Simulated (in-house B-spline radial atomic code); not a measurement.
# Ra⁸⁵⁺: other nuclei and constants

Thought experiments on Ra⁸⁵⁺: change the model or size of the nucleus and the speed of light, one thing at a time, and follow the levels.

Program: in-house B-spline radial atomic code version 1. Level of theory: Dirac-Hartree-Fock, average of configuration, Fermi nucleus, basis-set limit. These are calculated values, not measurements, unless marked.

### Step 1. Starting point

| Item | Value |
| --- | --- |
| element | radium (Z = 88) |
| charge | +85 |
| electrons | 3 |
| configuration | [He] 2s1 |
| Hamiltonian | Dirac-Coulomb |
| nucleus | Fermi, rms radius 5.721 fm |

Outer shells as boxes (Hund's rule):

[He] 2s1
```
[He] core
2s [↑ ]
```

The boxes draw the filling by Hund's rule, which heavy ions in jj coupling don't follow; these runs average over all states of the configuration.

Input settings:

```ini
Z = 88
electrons = 3.0
configuration = [He] 2s1
hamiltonian = dirac
method = hf
spin_polarised = False
nucleus = fermi
rms_radius = 5.7211
mass_number = 226
atomic_mass = 226.025408186
speed_of_light = 137.035999084
```

From the earlier run of the reference: total energy -9777.445813 hartree (electron-nucleus part -22636.7467, recoil term 0.02373056). Levels, eight at most:

```
orbital  occupation  energy (eV)  <r> (bohr)
  1s1/2           2    -116773.9     0.01450
  2s1/2           1     -29548.0     0.05799
```

### Step 2. Gaussian nucleus

Settings: those of step 1 with these lines changed.

```diff
@@ -6,3 +6,3 @@
 spin_polarised = False
-nucleus = fermi
+nucleus = gauss
 rms_radius = 5.7211
```

From the run's result record (rounded, not every field):

```text
{
  "status": "converged",
  "iterations": 6,
  "energy [hartree]": {"total": -9777.53902422, "kinetic": 12751.2775928, "nuclear": -22637.6737508, "coulomb": 177.933443081, "exact_exchange": -69.0763093351},
  "breit [hartree]": {"gaunt": 11.63087, "retardation": -0.1524119, "frequency_dependence": 0.01927063},
  "qed [hartree]": {"self_energy": 23.53635, "uehling": -5.780883, "wichmann_kroll": 0.2908834},
  "recoil [hartree]": 0.02373079,
  "total_with_corrections [hartree]": -9747.97121049,
  "orbitals [hartree, bohr; first row names the columns]": [
    ["name", "occ", "eps", "<r>"],
    ["1s1/2", 2.0, -4291.4020288, 0.014496],
    ["2s1/2", 1.0, -1085.8778329, 0.057994]
  ],
  "sum_r [bohr^k]": {"-1": 257.3381, "1": 0.08698692, "2": 0.004621511},
  "energy_minus_base [hartree]": -0.0932109278,
  "energy_minus_base_with_corrections [hartree]": -0.0953092739
}
```

It took 0.11 s on 1 thread, shared host.

energy_minus_base is the energy less that of the reference run.

### Step 3. Uniform sphere

Settings: those of step 2 with these lines changed.

```diff
@@ -6,3 +6,3 @@
 spin_polarised = False
-nucleus = gauss
+nucleus = sphere
 rms_radius = 5.7211
```

Results of the run:

```text
{
  "status": "converged",
  "iterations": 6,
  "energy [hartree]": {"total": -9777.42616762, "kinetic": 12750.2696971, "nuclear": -22636.5513884, "coulomb": 177.930636697, "exact_exchange": -69.0751129794},
  "breit [hartree]": {"gaunt": 11.63043, "retardation": -0.1524085, "frequency_dependence": 0.01927017},
  "qed [hartree]": {"self_energy": 23.53633, "uehling": -5.777302, "wichmann_kroll": 0.2908422},
  "recoil [hartree]": 0.02373052,
  "total_with_corrections [hartree]": -9747.85527891,
  "orbitals [hartree, bohr; first row names the columns]": [
    ["name", "occ", "eps", "<r>"],
    ["1s1/2", 2.0, -4291.3509745, 0.014497],
    ["2s1/2", 1.0, -1085.8686948, 0.057994]
  ],
  "sum_r [bohr^k]": {"-1": 257.3248, "1": 0.08698787, "2": 0.004621595},
  "energy_minus_base [hartree]": 0.0196456696,
  "energy_minus_base_with_corrections [hartree]": 0.0206222981
}
```

Wall time 0.07 s (1 thread, shared host).

### Step 4. Nearly point-like nucleus (rms radius 0.01 fm)

Settings: those of step 3 with these lines changed.

```diff
@@ -6,4 +6,4 @@
 spin_polarised = False
-nucleus = sphere
-rms_radius = 5.7211
+nucleus = gauss
+rms_radius = 0.01
 mass_number = 226
```

Results of the run:

```text
{
  "status": "converged",
  "iterations": 6,
  "energy [hartree]": {"total": -9787.63976433, "kinetic": 12829.5460606, "nuclear": -22726.1860542, "coulomb": 178.182842341, "exact_exchange": -69.1826130899},
  "breit [hartree]": {"gaunt": 11.67104, "retardation": -0.1527074, "frequency_dependence": 0.01931239},
  "qed [hartree]": {"self_energy": 23.53491, "uehling": -5.983483, "wichmann_kroll": 0.2941049},
  "recoil [hartree]": 0.02375531,
  "total_with_corrections [hartree]": -9758.23283024,
  "orbitals [hartree, bohr; first row names the columns]": [
    ["name", "occ", "eps", "<r>"],
    ["1s1/2", 2.0, -4295.9738935, 0.014478],
    ["2s1/2", 1.0, -1086.6917482, 0.057947]
  ],
  "sum_r [bohr^k]": {"-1": 258.2521, "1": 0.08690213, "2": 0.00461406},
  "energy_minus_base [hartree]": -10.193951,
  "energy_minus_base_with_corrections [hartree]": -10.356929
}
```

Run time: 0.21 s. Hardware: 1 thread, shared host.

### Step 5. Rms radius × 0.98

Settings: those of step 4 with these lines changed.

```diff
@@ -6,4 +6,4 @@
 spin_polarised = False
-nucleus = gauss
-rms_radius = 0.01
+nucleus = fermi
+rms_radius = 5.6067
 mass_number = 226
```

Results of the run:

```text
{
  "status": "converged",
  "iterations": 6,
  "energy [hartree]": {"total": -9777.75313521, "kinetic": 12752.6078195, "nuclear": -22639.2210991, "coulomb": 177.938689346, "exact_exchange": -69.0785449285},
  "breit [hartree]": {"gaunt": 11.63173, "retardation": -0.1524181, "frequency_dependence": 0.01927152},
  "qed [hartree]": {"self_energy": 23.53631, "uehling": -5.783077, "wichmann_kroll": 0.2909387},
  "recoil [hartree]": 0.02373131,
  "total_with_corrections [hartree]": -9748.18665015,
  "orbitals [hartree, bohr; first row names the columns]": [
    ["name", "occ", "eps", "<r>"],
    ["1s1/2", 2.0, -4291.4989913, 0.014496],
    ["2s1/2", 1.0, -1085.8950082, 0.057993]
  ],
  "sum_r [bohr^k]": {"-1": 257.3525, "1": 0.08698513, "2": 0.004621353},
  "energy_minus_base [hartree]": -0.307321919,
  "energy_minus_base_with_corrections [hartree]": -0.310748937
}
```

Wall time 0.09 s (1 thread, shared host).

### Step 6. Rms radius × 1.02

Settings: those of step 5 with these lines changed.

```diff
@@ -7,3 +7,3 @@
 nucleus = fermi
-rms_radius = 5.6067
+rms_radius = 5.8355
 mass_number = 226
```

Results of the run:

```text
{
  "status": "converged",
  "iterations": 6,
  "energy [hartree]": {"total": -9777.13543421, "kinetic": 12748.2680186, "nuclear": -22634.254874, "coulomb": 177.923487302, "exact_exchange": -69.0720661239},
  "breit [hartree]": {"gaunt": 11.62927, "retardation": -0.1524001, "frequency_dependence": 0.01926896},
  "qed [hartree]": {"self_energy": 23.53639, "uehling": -5.773688, "wichmann_kroll": 0.2907593},
  "recoil [hartree]": 0.02372981,
  "total_with_corrections [hartree]": -9747.56210143,
  "orbitals [hartree, bohr; first row names the columns]": [
    ["name", "occ", "eps", "<r>"],
    ["1s1/2", 2.0, -4291.2193469, 0.014497],
    ["2s1/2", 1.0, -1085.8453193, 0.057996]
  ],
  "sum_r [bohr^k]": {"-1": 257.3016, "1": 0.08699031, "2": 0.004621809},
  "energy_minus_base [hartree]": 0.310379079,
  "energy_minus_base_with_corrections [hartree]": 0.313799787
}
```

Wall time 0.08 s (1 thread, shared host).

### Step 7. Speed of light × 0.95

Input settings:

```ini
Z = 88
electrons = 3.0
configuration = [He] 2s1
hamiltonian = dirac
method = hf
spin_polarised = False
nucleus = fermi
rms_radius = 5.7211
mass_number = 226
atomic_mass = 226.025408186
speed_of_light = 130.1841991298
```

Results of the run:

```text
{
  "status": "converged",
  "iterations": 6,
  "energy [hartree]": {"total": -9944.46772982, "kinetic": 13470.4473091, "nuclear": -23526.8076203, "coulomb": 182.936485114, "exact_exchange": -71.0439037213},
  "orbitals [hartree, bohr; first row names the columns]": [
    ["name", "occ", "eps", "<r>"],
    ["1s1/2", 2.0, -4362.1728406, 0.014167],
    ["2s1/2", 1.0, -1108.2294673, 0.056639]
  ],
  "sum_r [bohr^k]": {"-1": 267.4676, "1": 0.08497351, "2": 0.004427661},
  "energy_minus_base [hartree]": -167.021917
}
```

It took 0.04 s on 1 thread, shared host.

### Step 8. Results

All values are changes from the reference run; energy changes under 2e-04 eV count as noise.

| change | Δ total energy (eV) | Δ 1s1/2 level (eV) | Δ 2s1/2 level (eV) |
| --- | --- | --- | --- |
| Gaussian nucleus | -2.536 | -1.147 | -0.2054 |
| uniform sphere | +0.5346 | +0.2418 | +0.04329 |
| nearly point-like nucleus (rms radius 0.01 fm) | -277.4 | -125.6 | -22.35 |
| rms radius × 0.98 | -8.363 | -3.786 | -0.6727 |
| rms radius × 1.02 | +8.446 | +3.824 | +0.6794 |
| speed of light × 0.95 | -4545 | -1927 | -608.4 |

**Reading.** The largest shift, -4545 eV, belongs to the run "speed of light × 0.95". A radius 2 % larger raises the energy by 8.45 eV, and one 2 % smaller lowers it by 8.36 eV. At a fixed rms radius the shape of the nuclear charge matters less than that: at most 2.5 eV.
